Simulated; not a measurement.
# Co⁺ in [Ar] 3d8: an all-electron calculation

Aim: the levels, the sizes of the orbitals and the parts of the energy of the cobalt ion Co+.

Program: a radial shooting solver on a logarithmic mesh, Libxc functionals. Level of theory: non-relativistic Kohn-Sham, PBE, spin-unpolarised, spherical densities, point nucleus. These are calculated values, not measurements, unless marked.

**1. The system**

```
element       : cobalt (Z = 27)
charge        : +1
electrons     : 26
configuration : [Ar] 3d8
```

The outer shells:

Co⁺
```
[Ar] core
3d [↑↓][↑↓][↑↓][↑ ][↑ ]
```

**2. The run**

Input:

```text
Z 27
configuration [Ar] 3d8
relativity non-relativistic
functional pbe,pbe
spin unpolarised
nucleus point
```

Q: Predict the outcome of this run.

**Answer**, as computed:

```
                        quantity                value
                    total energy  -1382.17572 hartree
exchange-correlation share of it               4.26 %
                            −T/E               0.9992
          highest occupied level       3d, -12.320 eV
    most extended occupied level  3d, <r> = 1.13 bohr
 radius at density 0.001 e/bohr³            3.43 bohr
    maxima of the radial density                    3
         ionisation energy, NIST     17.084 (exp.) eV
```

What this shows: The radial density shows 3 maxima for 3 occupied principal shells. The ratio −T/E is 0.9992; for a non-relativistic Coulomb system it is 1 up to the kinetic part of correlation. Minus the highest eigenvalue, 12.320 eV, is 72 % of the tabulated ionisation energy (17.084 eV); the potential of a semilocal functional falls off too fast, so its top eigenvalue is too shallow. Spin polarisation and multiplet splitting are left out.

**Sources of the measured values.**

From NIST: ionisation energy of Co⁺ 17.0844 eV.

Time and hardware: the run behind this took 0.1 s (wall time) on one thread (processor not recorded).
